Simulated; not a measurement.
# C₂H₈F₂In₂: a spread of methods and bases, part 2 of 2

Gaussian basis; the settings change from run to run. Earlier steps stand in the parts before.

## 7. MP2/def2-mTZVP

Options: correlated electrons set to outside_noble_gas, high accuracy.

The input, in.yaml:

```yaml
crystal:
  periodic: [false, false, false]
  atoms:
    - {symbol: C, position_ang: [-1.557004, 1.244487, 2.358001]}
    - {symbol: In, position_ang: [0.145566, 1.287011, 1.087456]}
    - {symbol: F, position_ang: [-0.640506, 0.793159, -0.850865]}
    - {symbol: In, position_ang: [-0.142354, -1.284877, -1.083588]}
    - {symbol: C, position_ang: [1.553415, -1.251125, -2.363485]}
    - {symbol: F, position_ang: [0.652608, -0.788184, 0.850754]}
    - {symbol: H, position_ang: [-1.991260, 2.237874, 2.471562]}
    - {symbol: H, position_ang: [-2.296687, 0.577533, 1.914648]}
    - {symbol: H, position_ang: [-1.280982, 0.865907, 3.342755]}
    - {symbol: H, position_ang: [1.598573, 2.104551, 0.741390]}
    - {symbol: H, position_ang: [-1.597201, -2.094423, -0.726031]}
    - {symbol: H, position_ang: [1.729944, -2.218132, -2.833650]}
    - {symbol: H, position_ang: [2.424901, -0.973933, -1.769552]}
    - {symbol: H, position_ang: [1.400986, -0.499860, -3.139393]}
basis:
  gaussian: {orbitals: def2-mTZVP}
hamiltonian: {xc: {name: HF}}
correlation: {method: mp2, electrons: outside_noble_gas}
accuracy: high
output: {forces: true}
```

Run with:

```
$ dft run in.yaml --threads 4 --pin off --events-out ev --progress --plain --max-ram 11315MiB
```

The program printed (excerpt; [...] marks lines left out):

```text
Functional definition: HF
  name "HF"
  cite "Fock, Z. Phys. 61, 126 (1930) doi:10.1007/BF01340294"
  parent pbe
[...]
3795 factors; integrals over basis functions are off by at most 5.2e-8 eV
[...]
mean field -17901.95709881 eV, -657.8847889990 hartree, gradient 3.4e-8 eV, S^2 0.000000; 0 other end points of the search recorded, 0 dependent functions left out
22 core orbitals not correlated, not the lowest: weight in the atoms' cores, before any rotation towards them, 0.932 or more for the frozen orbitals, at most 0.067 for the correlated occupied ones
reference -17901.95709881 eV, -657.8847889990 hartree; 18, 18 occupied and 132, 132 virtual orbitals, 3795 factors
second order -21.63329018 eV of doubles, -0.00000000 eV of singles
[...]
Total energy: -17923.59038899 eV, -658.6797977494 hartree
[...]
Atom 4 at     1.553415    -1.251125    -2.363485 Å, force     0.219465    -0.047753    -0.213696 eV/Å
Atom 5 at     0.652608    -0.788184     0.850754 Å, force     0.162522    -0.201509     0.206089 eV/Å
Atom 6 at    -1.991260     2.237874     2.471562 Å, force    -0.050456    -0.087546     0.055615 eV/Å
Atom 7 at    -2.296687     0.577533     1.914648 Å, force     0.006741     0.049222     0.068608 eV/Å
Atom 8 at    -1.280982     0.865907     3.342755 Å, force    -0.100539     0.030563    -0.018847 eV/Å
Atom 9 at     1.598573     2.104551     0.741390 Å, force     0.319872     0.234572    -0.026020 eV/Å
Atom 10 at    -1.597201    -2.094423    -0.726031 Å, force    -0.321178    -0.230113     0.031132 eV/Å
Atom 11 at     1.729944    -2.218132    -2.833650 Å, force     0.074572     0.087565    -0.024401 eV/Å
Atom 12 at     2.424901    -0.973933    -1.769552 Å, force    -0.010892    -0.024777    -0.086956 eV/Å
Atom 13 at     1.400986    -0.499860    -3.139393 Å, force     0.078863    -0.060312     0.005243 eV/Å
Dipole moment:     0.000766     0.001719     0.000569 e Å
```

It took 19 s on 4 threads of Arm Neoverse V2, shared host; peak memory 1.2 GiB.

Largest force 0.398 eV/Å, dipole 0.01 D.

## 8. RPBE/def2-SVPD

This run has coordinates scaled by 1.12, finite nuclei, D3(BJ) with three-body dispersion, the search for lower states set to full.

The input, in.yaml:

```yaml
crystal:
  periodic: [false, false, false]
  atoms:
    - {symbol: C, position_ang: [-1.743845, 1.393826, 2.640962]}
    - {symbol: In, position_ang: [0.163034, 1.441453, 1.217951]}
    - {symbol: F, position_ang: [-0.717367, 0.888339, -0.952969]}
    - {symbol: In, position_ang: [-0.159437, -1.439062, -1.213619]}
    - {symbol: C, position_ang: [1.739825, -1.401260, -2.647104]}
    - {symbol: F, position_ang: [0.730921, -0.882766, 0.952844]}
    - {symbol: H, position_ang: [-2.230211, 2.506419, 2.768149]}
    - {symbol: H, position_ang: [-2.572290, 0.646837, 2.144406]}
    - {symbol: H, position_ang: [-1.434700, 0.969816, 3.743886]}
    - {symbol: H, position_ang: [1.790402, 2.357097, 0.830357]}
    - {symbol: H, position_ang: [-1.788865, -2.345753, -0.813155]}
    - {symbol: H, position_ang: [1.937538, -2.484308, -3.173689]}
    - {symbol: H, position_ang: [2.715889, -1.090805, -1.981899]}
    - {symbol: H, position_ang: [1.569105, -0.559844, -3.516120]}
basis:
  gaussian: {orbitals: def2-SVPD, nuclear_model: gaussian}
hamiltonian: {xc: {name: RPBE}, dispersion: d3bjatm}
scf: {lower_state_search: full}
```

Same command.

The program printed:

```text
Functional definition: RPBE
  name "RPBE"
  cite "Hammer, Hansen & Nørskov, Phys. Rev. B 59, 7413 (1999) doi:10.1103/PhysRevB.59.7413"
  cite "Perdew, Burke & Ernzerhof, Phys. Rev. Lett. 77, 3865 (1996) doi:10.1103/PhysRevLett.77.3865"
  parameter kappa = 0.804
  parameter beta = 0.06672455060314922
  exchange = rpbe_x(kappa = kappa, mu = beta*pi^2/3)
  correlation = pbe_c(beta = beta)
1926 factors; their error is unknown
mean field evaluation 1: about -17965.4725 eV, gradient 9.0e1 eV
mean field evaluation 2: about -17815.0897 eV, gradient 2.7e2 eV
mean field evaluation 4: about -17981.9289 eV, gradient 3.0e1 eV
mean field evaluation 8: about -17984.1134 eV, gradient 1.5e-1 eV
mean field evaluation 16: about -17984.0503 eV, gradient 1.5e-3 eV
mean field evaluation 32: about -17906.0719 eV, gradient 1.0e2 eV
mean field -17984.05032746 eV, -660.9016595068 hartree, gradient 9.2e-6 eV, S^2 0.000000; 2 other end points of the search recorded, 0 dependent functions left out
reference -17984.05040975 eV, -660.9016625311 hartree; 40, 40 occupied and 174, 174 virtual orbitals, 1926 factors
Total energy: -17985.60632560 eV, -660.9588413838 hartree
```

It took 5 s on 4 threads of Arm Neoverse V2, shared host.

## 9. wB97X/def2-TZVP

The input, in.yaml:

```yaml
crystal:
  periodic: [false, false, false]
  atoms:
    - {symbol: C, position_ang: [-1.557004, 1.244487, 2.358001]}
    - {symbol: In, position_ang: [0.145566, 1.287011, 1.087456]}
    - {symbol: F, position_ang: [-0.640506, 0.793159, -0.850865]}
    - {symbol: In, position_ang: [-0.142354, -1.284877, -1.083588]}
    - {symbol: C, position_ang: [1.553415, -1.251125, -2.363485]}
    - {symbol: F, position_ang: [0.652608, -0.788184, 0.850754]}
    - {symbol: H, position_ang: [-1.991260, 2.237874, 2.471562]}
    - {symbol: H, position_ang: [-2.296687, 0.577533, 1.914648]}
    - {symbol: H, position_ang: [-1.280982, 0.865907, 3.342755]}
    - {symbol: H, position_ang: [1.598573, 2.104551, 0.741390]}
    - {symbol: H, position_ang: [-1.597201, -2.094423, -0.726031]}
    - {symbol: H, position_ang: [1.729944, -2.218132, -2.833650]}
    - {symbol: H, position_ang: [2.424901, -0.973933, -1.769552]}
    - {symbol: H, position_ang: [1.400986, -0.499860, -3.139393]}
basis:
  gaussian: {orbitals: def2-TZVP}
hamiltonian: {xc: {name: wB97X}}
output: {forces: true}
```

Launched as before.

The program printed (excerpt; [...] marks lines left out):

```text
Functional definition: wB97X
  name "wB97X"
  cite "Chai & Head-Gordon, J. Chem. Phys. 128, 084106 (2008) doi:10.1063/1.2834918"
  cite "Becke, J. Chem. Phys. 107, 8554 (1997) doi:10.1063/1.475007"
[...]
  # The coefficients of nought are those of the uniform gas.
[...]
      + exact_x_lr(omega)
[...]
      + integral(e_c_pw_opposite_spin*poly(b97_u_opposite, 1, cos1, cos2, cos3, cos4))
1898 factors; their error is unknown
474 factors; integrals over basis functions are off by at most 1.2e-5 eV
[...]
mean field -17992.97346148 eV, -661.2295786339 hartree, gradient 2.8e-5 eV, S^2 0.000000; 0 other end points of the search recorded, 0 dependent functions left out
[...]
reference -17992.97340783 eV, -661.2295766622 hartree; 40, 40 occupied and 232, 232 virtual orbitals, 1898 factors
Total energy: -17992.97340783 eV, -661.2295766622 hartree
[...]
Atom 4 at     1.553415    -1.251125    -2.363485 Å, force    -0.076025    -0.022912     0.031680 eV/Å
Atom 5 at     0.652608    -0.788184     0.850754 Å, force     0.030306    -0.038595     0.039390 eV/Å
Atom 6 at    -1.991260     2.237874     2.471562 Å, force    -0.011082    -0.040605     0.013903 eV/Å
Atom 7 at    -2.296687     0.577533     1.914648 Å, force     0.004154     0.018448     0.024809 eV/Å
Atom 8 at    -1.280982     0.865907     3.342755 Å, force    -0.033760     0.012093    -0.019765 eV/Å
Atom 9 at     1.598573     2.104551     0.741390 Å, force    -0.034465    -0.003737     0.021609 eV/Å
Atom 10 at    -1.597201    -2.094423    -0.726031 Å, force     0.032911     0.003723    -0.020940 eV/Å
Atom 11 at     1.729944    -2.218132    -2.833650 Å, force     0.021756     0.038873    -0.001073 eV/Å
Atom 12 at     2.424901    -0.973933    -1.769552 Å, force    -0.008904    -0.009501    -0.033161 eV/Å
Atom 13 at     1.400986    -0.499860    -3.139393 Å, force     0.026378    -0.027258     0.012321 eV/Å
Dipole moment:     0.000589     0.001281     0.000100 e Å
```

Run time: 16 s. Hardware: 4 threads of Arm Neoverse V2, shared host; peak memory 1.3 GiB.

Largest force 0.090 eV/Å, dipole 0.01 D.

## 10. PBEsol/x2c-TZVPPall

Set apart from the defaults: charge +1, multiplicity 2, atoms shaken by 0.03 Å, a grid of angular degree 47.

The input, in.yaml:

```yaml
crystal:
  periodic: [false, false, false]
  atoms:
    - {symbol: C, position_ang: [-1.597169, 1.245096, 2.372438]}
    - {symbol: In, position_ang: [0.181214, 1.341809, 1.097104]}
    - {symbol: F, position_ang: [-0.712136, 0.787245, -0.831227]}
    - {symbol: In, position_ang: [-0.114646, -1.249020, -1.093072]}
    - {symbol: C, position_ang: [1.561725, -1.269688, -2.391464]}
    - {symbol: F, position_ang: [0.681300, -0.829136, 0.872491]}
    - {symbol: H, position_ang: [-1.959535, 2.241588, 2.479789]}
    - {symbol: H, position_ang: [-2.289607, 0.611365, 1.864343]}
    - {symbol: H, position_ang: [-1.268026, 0.846113, 3.354914]}
    - {symbol: H, position_ang: [1.608539, 2.098233, 0.730513]}
    - {symbol: H, position_ang: [-1.577090, -2.089307, -0.731383]}
    - {symbol: H, position_ang: [1.790211, -2.268214, -2.804877]}
    - {symbol: H, position_ang: [2.441529, -0.966559, -1.722735]}
    - {symbol: H, position_ang: [1.415028, -0.533387, -3.108289]}
basis:
  gaussian: {orbitals: x2c-TZVPPall, final_grid: {core_spheres: 20, valence_spheres: 16, degree: 47}}
total_charge: 1
magnetization: {spin_polarized: true, initial_magnetization: 1}
hamiltonian: {xc: {name: PBEsol}}
```

Launched as before.

The program printed:

```text
Functional definition: PBEsol
  name "PBEsol"
  cite "Perdew et al., Phys. Rev. Lett. 100, 136406 (2008) doi:10.1103/PhysRevLett.100.136406"
  cite "Perdew, Burke & Ernzerhof, Phys. Rev. Lett. 77, 3865 (1996) doi:10.1103/PhysRevLett.77.3865"
  parent pbesol
  exchange = pbesol_x
  correlation = pbesol_c
2250 factors; their error is unknown
mean field evaluation 1: about -327457.4013 eV, gradient 9.8e1 eV
mean field evaluation 2: about -327176.8727 eV, gradient 2.5e2 eV
mean field evaluation 4: about -327491.2609 eV, gradient 3.0e1 eV
mean field evaluation 8: about -327495.0293 eV, gradient 1.1e1 eV
mean field evaluation 16: about -327496.6300 eV, gradient 7.6e-1 eV
mean field evaluation 32: about -327496.3937 eV, gradient 1.3e-1 eV
mean field -327496.60911230 eV, -12035.2783997023 hartree, gradient 1.6e-5 eV, S^2 0.753238; 4 other end points of the search recorded, 0 dependent functions left out
reference -327496.60917070 eV, -12035.2784018487 hartree; 68, 67 occupied and 288, 289 virtual orbitals, 2250 factors
Total energy: -327496.60917070 eV, -12035.2784018487 hartree
Relativity: scalar
```

Wall time 37 s (4 threads of Arm Neoverse V2, shared host); peak memory 1.1 GiB.

⟨S²⟩ 0.753.

## 11. The runs in one table

| level | charge | multiplicity | geometry | functions | energy (eV) | time |
| --- | --- | --- | --- | --- | --- | --- |
| PBE0-DH/def2-TZVPD | 0 | 1 | relaxed | 338 | -17980.513 | 2.6 min |
| B97M-V/STO-3G | 1 | 2 | shaken | 82 | -316901.086 | 13 s |
| revPBE/x2c-TZVPPall | 0 | 3 | shaken | 356 | -327696.043 | 1.7 min |
| B2PLYP/def2-SVPD | 0 | 3 | relaxed | 214 | -17956.158 | 42 s |
| r2SCAN/def2-mTZVP | 0 | 3 | relaxed | 172 | -17986.447 | 1.7 min |
| MP2/def2-mTZVP | 0 | 1 | relaxed | 172 | -17923.590 | 19 s |
| RPBE/def2-SVPD | 0 | 1 | scaled | 214 | -17985.606 | 5 s |
| wB97X/def2-TZVP | 0 | 1 | relaxed | 272 | -17992.973 | 16 s |
| PBEsol/x2c-TZVPPall | 1 | 2 | shaken | 356 | -327496.609 | 37 s |

## 12. Results

This closing draws on all 2 parts.

```
                                         quantity                        value
                                             runs                            9
                                         quickest          RPBE/def2-SVPD, 5 s
                                          slowest  PBE0-DH/def2-TZVPD, 2.6 min
spread of total energies, same state and geometry                      69.4 eV
                  dipole, same state and geometry               0.00 to 0.01 D
```

PBE0-DH/def2-TZVPD took 31 times as long as RPBE/def2-SVPD. The jobs differ in tasks and options as well as level. The totals spread over 69 eV; they can't be compared across methods or bases. At the PBE0-D4/def2-TZVP geometry and in the same state, the sound runs without point charges leave forces up to 0.40 eV/Å (MP2/def2-mTZVP).
